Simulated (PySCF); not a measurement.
# GeHF₃: fields and orbitals, part 3 of 3

For GeHF₃, the scripts below analyse its density (charges, bond critical points, surface potential), see where an electron leaves and enters and measure its response to a uniform field.

PySCF 2.14.0; Gaussian basis, gas phase. Earlier steps stand in the parts before.

## Step 5: Response to an electric field (PBE/def2-tzvp)

The input, input.py:

```python
import numpy as np
from pyscf import gto, scf, dft
from pyscf.scf import atom_ks, atom_hf
from scipy.linalg import block_diag

def solve(mol, dm0=None, hcore=None):
    mf = (dft.UKS if mol.spin else dft.RKS)(mol, xc='pbe')
    mf.grids.level = 3
    mf = mf.density_fit(auxbasis='def2-universal-jkfit')
    mf.conv_tol, mf.max_cycle = 1e-8, 80
    if hcore is not None:
        mf.get_hcore = lambda *args: hcore
    mf.kernel(dm0)
    if not mf.converged:
        mf = mf.newton().run(mf.mo_coeff, mf.mo_occ, max_cycle=30)
    assert mf.converged, 'SCF not converged'
    return mf

mol = gto.M(atom='''
F     -0.51650    -1.46432     0.40388
Ge     0.00009     0.00013    -0.28590
F     -1.01018     1.17903     0.40416
F      1.52643     0.28479     0.40410
H     -0.00075     0.00034    -1.76054
''', basis='def2-tzvp', charge=0, spin=0, verbose=4)
field = np.array([0.004, 0.0, 0.0])  # atomic units
mol.set_common_orig(mol.atom_charges() @ mol.atom_coords() / mol.atom_charges().sum())
mf = solve(mol)
out = dict(dm0=mf.make_rdm1(), d0=mf.dip_moment(unit='AU'), e0=mf.e_tot)
for name, sign in (('p', 1), ('m', -1)):
    h = mf.get_hcore() + sign * np.einsum('x,xij->ij', field, mol.intor('int1e_r'))
    mi = solve(mol, mf.make_rdm1(), h)
    out.update({'dm' + name: mi.make_rdm1(), 'd' + name: mi.dip_moment(unit='AU'), 'e' + name: mi.e_tot})
# spherically averaged free atoms, for the promolecule
atm = atom_ks.get_atm_nrks(mol, xc='pbe')
pro = block_diag(*[(atm[a[0]][2] * atm[a[0]][3]) @ atm[a[0]][2].T for a in mol._atom])
np.savez('result.npz', pro=pro, **out)
```

Launch:

```sh
$ OMP_NUM_THREADS=1 python input.py
```

Log:

```text
[ENV] PYSCF_TMPDIR <dir>
[ENV] PYSCF_MAX_MEMORY 2200
[INPUT] verbose = 4
[INPUT] num. atoms = 5
[INPUT] num. electrons = 60
[INPUT] charge = 0
[INPUT] spin (= nelec alpha-beta = 2S) = 0
[INPUT] symmetry False subgroup None
[INPUT] Mole.unit = angstrom
[INPUT] Symbol           X                Y                Z      unit          X                Y                Z       unit  Magmom
[INPUT]  1 F     -0.516500000000  -1.464320000000   0.403880000000 AA   -0.976043543338  -2.767163758723   0.763222587189 Bohr   0.0
[INPUT]  2 Ge     0.000090000000   0.000130000000  -0.285900000000 AA    0.000170075351   0.000245664396  -0.540272699013 Bohr   0.0
[INPUT]  3 F     -1.010180000000   1.179030000000   0.404160000000 AA   -1.908963536513   2.228043792646   0.763751710504 Bohr   0.0
[INPUT]  4 F      1.526430000000   0.284790000000   0.404100000000 AA    2.884534648320   0.538175103015   0.763638326937 Bohr   0.0
[INPUT]  5 H     -0.000750000000   0.000340000000  -1.760540000000 AA   -0.001417294593   0.000642506882  -3.326938431342 Bohr   0.0

nuclear repulsion = 333.751126334246
number of shells = 53
number of NR pGTOs = 246
number of NR cGTOs = 147
basis = def2-tzvp
ecp = {}

******** <class 'pyscf.df.df_jk.DFRKS'> ********
method = DFRKS
initial guess = minao
damping factor = 0
level_shift factor = 0
DIIS = <class 'pyscf.scf.diis.CDIIS'>
diis_start_cycle = 1
diis_space = 8
diis_damp = 0
SCF conv_tol = 1e-08
SCF conv_tol_grad = None
SCF max_cycles = 80
direct_scf = False
XC library pyscf.dft.libxc version 7.0.0
    S. Lehtola, C. Steigemann, M. J.T. Oliveira, and M. A.L. Marques.,  SoftwareX 7, 1–5 (2018)
XC functionals = pbe
    J. P. Perdew, K. Burke, and M. Ernzerhof.,  Phys. Rev. Lett. 77, 3865 (1996)
    J. P. Perdew, K. Burke, and M. Ernzerhof.,  Phys. Rev. Lett. 78, 1396 (1997)
    J. P. Perdew, K. Burke, and M. Ernzerhof.,  Phys. Rev. Lett. 77, 3865 (1996)
    J. P. Perdew, K. Burke, and M. Ernzerhof.,  Phys. Rev. Lett. 78, 1396 (1997)
radial grids:
    Treutler-Ahlrichs [JCP 102, 346 (1995); DOI:10.1063/1.469408] (M4) radial grids

becke partition: Becke, JCP 88, 2547 (1988); DOI:10.1063/1.454033
pruning grids: <function nwchem_prune at 0xf613cc48f6a0>
grids dens level: 3
symmetrized grids: False
atomic radii adjust function: <function treutler_atomic_radii_adjust at 0xf613cc4cc5e0>
small_rho_cutoff = 0
Set gradient conv threshold to 0.0001
Initial guess from minao.
tot grids = 73240
init E= -2376.43203957189
  HOMO = -0.378867495751017  LUMO = -0.049720213601574  gap/eV = 8.95655
cycle= 1 E= -2376.55535084761  delta_E= -0.123  |g|= 1.37  |ddm|= 1.98
  HOMO = -0.210460309098678  LUMO = -0.0405938434643859  gap/eV = 4.62230
cycle= 2 E= -2375.50601792641  delta_E= 1.05  |g|= 3.03  |ddm|= 2.07
  HOMO = -0.360852719500035  LUMO = -0.0496096656547448  gap/eV = 8.46935
cycle= 3 E= -2376.77535159948  delta_E= -1.27  |g|= 0.28  |ddm|= 1.57
  HOMO = -0.351387725348158  LUMO = -0.0446655622336675  gap/eV = 8.34634
cycle= 4 E= -2376.78451114812  delta_E= -0.00916  |g|= 0.0918  |ddm|= 0.176
  HOMO = -0.356101396199439  LUMO = -0.048900365029103  gap/eV = 8.35937
cycle= 5 E= -2376.78535392854  delta_E= -0.000843  |g|= 0.0143  |ddm|= 0.0359
  HOMO = -0.35514603219713  LUMO = -0.0474978160321234  gap/eV = 8.37153
cycle= 6 E= -2376.78540243347  delta_E= -4.85e-05  |g|= 0.00209  |ddm|= 0.0126
  HOMO = -0.355350839000307  LUMO = -0.0476262476067766  gap/eV = 8.37361
cycle= 7 E= -2376.78540305288  delta_E= -6.19e-07  |g|= 0.000505  |ddm|= 0.00108
  HOMO = -0.355360758390264  LUMO = -0.0476350044948146  gap/eV = 8.37364
cycle= 8 E= -2376.78540308343  delta_E= -3.06e-08  |g|= 0.000254  |ddm|= 0.000348
  HOMO = -0.355363335378065  LUMO = -0.047637595689883  gap/eV = 8.37364
cycle= 9 E= -2376.7854030932  delta_E= -9.77e-09  |g|= 2.22e-05  |ddm|= 0.000135
  HOMO = -0.355359318354531  LUMO = -0.0476337216793989  gap/eV = 8.37364
Extra cycle  E= -2376.78540309315  delta_E= 5.28e-11  |g|= 3.26e-05  |ddm|= 5.1e-05
converged SCF energy = -2376.78540309315
Dipole moment(X, Y, Z, A.U.):  0.00069,  0.00075, -1.00689

******** <class 'pyscf.df.df_jk.DFRKS'> ********
method = DFRKS
initial guess = minao
damping factor = 0
level_shift factor = 0
DIIS = <class 'pyscf.scf.diis.CDIIS'>
diis_start_cycle = 1
diis_space = 8
diis_damp = 0
SCF conv_tol = 1e-08
SCF conv_tol_grad = None
SCF max_cycles = 80
direct_scf = False
XC library pyscf.dft.libxc version 7.0.0
    S. Lehtola, C. Steigemann, M. J.T. Oliveira, and M. A.L. Marques.,  SoftwareX 7, 1–5 (2018)
XC functionals = pbe
    J. P. Perdew, K. Burke, and M. Ernzerhof.,  Phys. Rev. Lett. 77, 3865 (1996)
    J. P. Perdew, K. Burke, and M. Ernzerhof.,  Phys. Rev. Lett. 78, 1396 (1997)
    J. P. Perdew, K. Burke, and M. Ernzerhof.,  Phys. Rev. Lett. 77, 3865 (1996)
    J. P. Perdew, K. Burke, and M. Ernzerhof.,  Phys. Rev. Lett. 78, 1396 (1997)
radial grids:
    Treutler-Ahlrichs [JCP 102, 346 (1995); DOI:10.1063/1.469408] (M4) radial grids

becke partition: Becke, JCP 88, 2547 (1988); DOI:10.1063/1.454033
pruning grids: <function nwchem_prune at 0xf613cc48f6a0>
grids dens level: 3
symmetrized grids: False
atomic radii adjust function: <function treutler_atomic_radii_adjust at 0xf613cc4cc5e0>
small_rho_cutoff = 0
Overwritten attributes  get_hcore  of <class 'pyscf.df.df_jk.DFRKS'>
Set gradient conv threshold to 0.0001
tot grids = 73240
init E= -2376.78540586656
  HOMO = -0.352313985961915  LUMO = -0.0480274089848996  gap/eV = 8.28006
cycle= 1 E= -2376.78546674734  delta_E= -6.09e-05  |g|= 0.0265  |ddm|= 0.0564
  HOMO = -0.355400649201842  LUMO = -0.0476932853185003  gap/eV = 8.37314
cycle= 2 E= -2376.78495611978  delta_E= 0.000511  |g|= 0.0644  |ddm|= 0.0471
  HOMO = -0.354629503651771  LUMO = -0.0477840207642525  gap/eV = 8.34969
cycle= 3 E= -2376.78560815574  delta_E= -0.000652  |g|= 0.00347  |ddm|= 0.0286
  HOMO = -0.354438181652931  LUMO = -0.0478152758575199  gap/eV = 8.34363
cycle= 4 E= -2376.78561128912  delta_E= -3.13e-06  |g|= 0.000493  |ddm|= 0.00289
  HOMO = -0.35442622186051  LUMO = -0.0478171614878714  gap/eV = 8.34326
cycle= 5 E= -2376.78561133258  delta_E= -4.35e-08  |g|= 0.000118  |ddm|= 0.000327
  HOMO = -0.354418094338906  LUMO = -0.0478157126014523  gap/eV = 8.34308
cycle= 6 E= -2376.78561133419  delta_E= -1.6e-09  |g|= 5.36e-05  |ddm|= 7.52e-05
  HOMO = -0.354425007372218  LUMO = -0.0478170148542226  gap/eV = 8.34323
Extra cycle  E= -2376.78561133282  delta_E= 1.37e-09  |g|= 0.000112  |ddm|= 7.34e-05
converged SCF energy = -2376.78561133282
Dipole moment(X, Y, Z, A.U.):  0.10343,  0.00076, -1.00688

******** <class 'pyscf.df.df_jk.DFRKS'> ********
method = DFRKS
initial guess = minao
damping factor = 0
level_shift factor = 0
DIIS = <class 'pyscf.scf.diis.CDIIS'>
diis_start_cycle = 1
diis_space = 8
diis_damp = 0
SCF conv_tol = 1e-08
SCF conv_tol_grad = None
SCF max_cycles = 80
direct_scf = False
XC library pyscf.dft.libxc version 7.0.0
    S. Lehtola, C. Steigemann, M. J.T. Oliveira, and M. A.L. Marques.,  SoftwareX 7, 1–5 (2018)
XC functionals = pbe
    J. P. Perdew, K. Burke, and M. Ernzerhof.,  Phys. Rev. Lett. 77, 3865 (1996)
    J. P. Perdew, K. Burke, and M. Ernzerhof.,  Phys. Rev. Lett. 78, 1396 (1997)
    J. P. Perdew, K. Burke, and M. Ernzerhof.,  Phys. Rev. Lett. 77, 3865 (1996)
    J. P. Perdew, K. Burke, and M. Ernzerhof.,  Phys. Rev. Lett. 78, 1396 (1997)
radial grids:
    Treutler-Ahlrichs [JCP 102, 346 (1995); DOI:10.1063/1.469408] (M4) radial grids

becke partition: Becke, JCP 88, 2547 (1988); DOI:10.1063/1.454033
pruning grids: <function nwchem_prune at 0xf613cc48f6a0>
grids dens level: 3
symmetrized grids: False
atomic radii adjust function: <function treutler_atomic_radii_adjust at 0xf613cc4cc5e0>
small_rho_cutoff = 0
Set gradient conv threshold to 0.0001
tot grids = 73240
init E= -2376.78540031977
  HOMO = -0.353624538831198  LUMO = -0.0480424203518987  gap/eV = 8.31531
cycle= 1 E= -2376.78546449605  delta_E= -6.42e-05  |g|= 0.0262  |ddm|= 0.0565
  HOMO = -0.355410037752339  LUMO = -0.0477000855751845  gap/eV = 8.37321
cycle= 2 E= -2376.78497005594  delta_E= 0.000494  |g|= 0.0634  |ddm|= 0.0465
  HOMO = -0.354849205989853  LUMO = -0.0478014104523978  gap/eV = 8.35520
cycle= 3 E= -2376.78560267113  delta_E= -0.000633  |g|= 0.00341  |ddm|= 0.0281
  HOMO = -0.354736712849728  LUMO = -0.0478330993476121  gap/eV = 8.35127
cycle= 4 E= -2376.78560570465  delta_E= -3.03e-06  |g|= 0.000487  |ddm|= 0.00287
  HOMO = -0.354733204191117  LUMO = -0.0478349012730803  gap/eV = 8.35113
cycle= 5 E= -2376.7856057467  delta_E= -4.21e-08  |g|= 0.000116  |ddm|= 0.000318
  HOMO = -0.354725883276937  LUMO = -0.0478335614190615  gap/eV = 8.35097
cycle= 6 E= -2376.78560574827  delta_E= -1.56e-09  |g|= 5.3e-05  |ddm|= 7.43e-05
  HOMO = -0.354732125373448  LUMO = -0.0478348482199221  gap/eV = 8.35110
Extra cycle  E= -2376.78560574691  delta_E= 1.36e-09  |g|= 0.000111  |ddm|= 7.28e-05
converged SCF energy = -2376.78560574691
Dipole moment(X, Y, Z, A.U.): -0.10202,  0.00075, -1.00691
Spherically averaged atomic KS for {'Ge', 'F', 'H'}

******** <class 'pyscf.scf.atom_ks.AtomSphAverageRKS'> ********
method = AtomSphAverageRKS
initial guess = vsap
damping factor = 0
level_shift factor = 0
diis_start_cycle = 1
diis_space = 12
SCF conv_tol = 1e-09
SCF conv_tol_grad = None
SCF max_cycles = 50
direct_scf = True
direct_scf_tol = 1e-13
XC library pyscf.dft.libxc version 7.0.0
    S. Lehtola, C. Steigemann, M. J.T. Oliveira, and M. A.L. Marques.,  SoftwareX 7, 1–5 (2018)
XC functionals = pbe
    J. P. Perdew, K. Burke, and M. Ernzerhof.,  Phys. Rev. Lett. 77, 3865 (1996)
    J. P. Perdew, K. Burke, and M. Ernzerhof.,  Phys. Rev. Lett. 78, 1396 (1997)
    J. P. Perdew, K. Burke, and M. Ernzerhof.,  Phys. Rev. Lett. 77, 3865 (1996)
    J. P. Perdew, K. Burke, and M. Ernzerhof.,  Phys. Rev. Lett. 78, 1396 (1997)
radial grids:
    Treutler-Ahlrichs [JCP 102, 346 (1995); DOI:10.1063/1.469408] (M4) radial grids

becke partition: Becke, JCP 88, 2547 (1988); DOI:10.1063/1.454033
pruning grids: <function nwchem_prune at 0xf613cc48f6a0>
grids dens level: 3
symmetrized grids: False
atomic radii adjust function: <function treutler_atomic_radii_adjust at 0xf613cc4cc5e0>
User specified grid scheme (100, 434)
small_rho_cutoff = 0
Set gradient conv threshold to 3.16228e-05
tot grids = 25232
init E= 234.110890640745
cycle= 1 E= 234.10930802278  delta_E= -0.00158  |g|=    0  |ddm|= 0.119
cycle= 2 E= 234.110732761715  delta_E= 0.00142  |g|=    0  |ddm|= 0.114
cycle= 3 E= 234.107110101392  delta_E= -0.00362  |g|=    0  |ddm|= 0.0571
cycle= 4 E= 234.10713448571  delta_E= 2.44e-05  |g|=    0  |ddm|= 0.0152
cycle= 5 E= 234.107069538781  delta_E= -6.49e-05  |g|=    0  |ddm|= 0.00764
cycle= 6 E= 234.107069962278  delta_E= 4.23e-07  |g|=    0  |ddm|= 0.002
cycle= 7 E= 234.107068842532  delta_E= -1.12e-06  |g|=    0  |ddm|= 0.001
cycle= 8 E= 234.107068849893  delta_E= 7.36e-09  |g|=    0  |ddm|= 0.000264
cycle= 9 E= 234.107068830413  delta_E= -1.95e-08  |g|=    0  |ddm|= 0.000132
cycle= 10 E= 234.107068830541  delta_E= 1.28e-10  |g|=    0  |ddm|= 3.49e-05
Extra cycle  E= 234.107068830745  delta_E= 2.04e-10  |g|=    0  |ddm|= 4.41e-05
Atomic HF for atom  F  converged. SCF energy = 234.107068830745

******** <class 'pyscf.scf.atom_ks.AtomSphAverageRKS'> ********
method = AtomSphAverageRKS
initial guess = vsap
damping factor = 0
level_shift factor = 0
diis_start_cycle = 1
diis_space = 12
SCF conv_tol = 1e-09
SCF conv_tol_grad = None
SCF max_cycles = 50
direct_scf = True
direct_scf_tol = 1e-13
XC library pyscf.dft.libxc version 7.0.0
    S. Lehtola, C. Steigemann, M. J.T. Oliveira, and M. A.L. Marques.,  SoftwareX 7, 1–5 (2018)
XC functionals = pbe
    J. P. Perdew, K. Burke, and M. Ernzerhof.,  Phys. Rev. Lett. 77, 3865 (1996)
    J. P. Perdew, K. Burke, and M. Ernzerhof.,  Phys. Rev. Lett. 78, 1396 (1997)
    J. P. Perdew, K. Burke, and M. Ernzerhof.,  Phys. Rev. Lett. 77, 3865 (1996)
    J. P. Perdew, K. Burke, and M. Ernzerhof.,  Phys. Rev. Lett. 78, 1396 (1997)
radial grids:
    Treutler-Ahlrichs [JCP 102, 346 (1995); DOI:10.1063/1.469408] (M4) radial grids

becke partition: Becke, JCP 88, 2547 (1988); DOI:10.1063/1.454033
pruning grids: <function nwchem_prune at 0xf613cc48f6a0>
grids dens level: 3
symmetrized grids: False
atomic radii adjust function: <function treutler_atomic_radii_adjust at 0xf613cc4cc5e0>
User specified grid scheme (100, 434)
small_rho_cutoff = 0
Set gradient conv threshold to 3.16228e-05
tot grids = 22928
init E= -1742.79810828645
cycle= 1 E= -1742.78334520698  delta_E= 0.0148  |g|=    0  |ddm|= 0.424
cycle= 2 E= -1742.7431053592  delta_E= 0.0402  |g|=    0  |ddm|= 0.631
cycle= 3 E= -1742.82013699764  delta_E= -0.077  |g|=    0  |ddm|= 0.32
cycle= 4 E= -1742.81883555726  delta_E= 0.0013  |g|=    0  |ddm|= 0.125
cycle= 5 E= -1742.82165650122  delta_E= -0.00282  |g|=    0  |ddm|= 0.0658
cycle= 6 E= -1742.8216135769  delta_E= 4.29e-05  |g|=    0  |ddm|= 0.0222
cycle= 7 E= -1742.82170433822  delta_E= -9.08e-05  |g|=    0  |ddm|= 0.0116
cycle= 8 E= -1742.82170293516  delta_E= 1.4e-06  |g|=    0  |ddm|= 0.00402
cycle= 9 E= -1742.82170591821  delta_E= -2.98e-06  |g|=    0  |ddm|= 0.00211
cycle= 10 E= -1742.82170587253  delta_E= 4.57e-08  |g|=    0  |ddm|= 0.000723
cycle= 11 E= -1742.82170596968  delta_E= -9.71e-08  |g|=    0  |ddm|= 0.000381
cycle= 12 E= -1742.8217059682  delta_E= 1.48e-09  |g|=    0  |ddm|= 0.00013
cycle= 13 E= -1742.82170597139  delta_E= -3.19e-09  |g|=    0  |ddm|= 8.35e-05
cycle= 14 E= -1742.8217059714  delta_E= -1.05e-11  |g|=    0  |ddm|= 3.58e-06
Extra cycle  E= -1742.8217059714  delta_E= 9.09e-13  |g|=    0  |ddm|= 5.8e-06
Atomic HF for atom  Ge  converged. SCF energy = -1742.8217059714

******** <class 'pyscf.scf.atom_ks.AtomSphAverageRKS'> ********
method = AtomSphAverageRKS
initial guess = vsap
damping factor = 0
level_shift factor = 0
diis_start_cycle = 1
diis_space = 12
SCF conv_tol = 1e-09
SCF conv_tol_grad = None
SCF max_cycles = 50
direct_scf = True
direct_scf_tol = 1e-13
XC library pyscf.dft.libxc version 7.0.0
    S. Lehtola, C. Steigemann, M. J.T. Oliveira, and M. A.L. Marques.,  SoftwareX 7, 1–5 (2018)
XC functionals = pbe
    J. P. Perdew, K. Burke, and M. Ernzerhof.,  Phys. Rev. Lett. 77, 3865 (1996)
    J. P. Perdew, K. Burke, and M. Ernzerhof.,  Phys. Rev. Lett. 78, 1396 (1997)
    J. P. Perdew, K. Burke, and M. Ernzerhof.,  Phys. Rev. Lett. 77, 3865 (1996)
    J. P. Perdew, K. Burke, and M. Ernzerhof.,  Phys. Rev. Lett. 78, 1396 (1997)
radial grids:
    Treutler-Ahlrichs [JCP 102, 346 (1995); DOI:10.1063/1.469408] (M4) radial grids

becke partition: Becke, JCP 88, 2547 (1988); DOI:10.1063/1.454033
pruning grids: <function nwchem_prune at 0xf613cc48f6a0>
grids dens level: 3
symmetrized grids: False
atomic radii adjust function: <function treutler_atomic_radii_adjust at 0xf613cc4cc5e0>
User specified grid scheme (100, 434)
small_rho_cutoff = 0
Set gradient conv threshold to 3.16228e-05
tot grids = 26240
init E= 333.307159934371
cycle= 1 E= 333.293158778306  delta_E= -0.014  |g|=    0  |ddm|= 0.335
cycle= 2 E= 333.292782396825  delta_E= -0.000376  |g|=    0  |ddm|= 0.0516
cycle= 3 E= 333.292768448393  delta_E= -1.39e-05  |g|=    0  |ddm|= 0.0102
cycle= 4 E= 333.29276795065  delta_E= -4.98e-07  |g|=    0  |ddm|= 0.00191
cycle= 5 E= 333.292767932752  delta_E= -1.79e-08  |g|=    0  |ddm|= 0.000363
cycle= 6 E= 333.292767932109  delta_E= -6.43e-10  |g|=    0  |ddm|= 6.87e-05
Extra cycle  E= 333.292767932086  delta_E= -2.31e-11  |g|=    0  |ddm|= 1.3e-05
Atomic HF for atom  H  converged. SCF energy = 333.292767932086
```

Run time: 49 s. Hardware: 1 thread of Arm Neoverse N1, shared host; peak memory 0.51 GiB.

## Step 6: Post-processing

Change of the density in a field of 0.21 V/Å.

The induced dipole is 0.26 D (along the field); α along this axis, from the fields in both directions, is 26 bohr³ (3.8 Å³).

Electrons gather most on F3 (Hirshfeld charge changes by −0.006 e) and leave F4 most (+0.010 e); 0.028 electrons are displaced in all.

## Step 7: Results

The summary covers parts 1 to 3.

```
                                      quantity            value
                 dipole moment (PBE/def2-tzvp)           2.56 D
                    HOMO, LUMO (PBE/def2-tzvp)  -9.67, -1.30 eV
polarisability along the field (PBE/def2-tzvp)       25.7 bohr³
```

In words: At PBE/def2-tzvp: The highest Hirshfeld charge is on Ge2 (+0.61 e), the lowest on F1, F3 and F4 (−0.20 e). All values hold at the given geometry, in the gas phase.
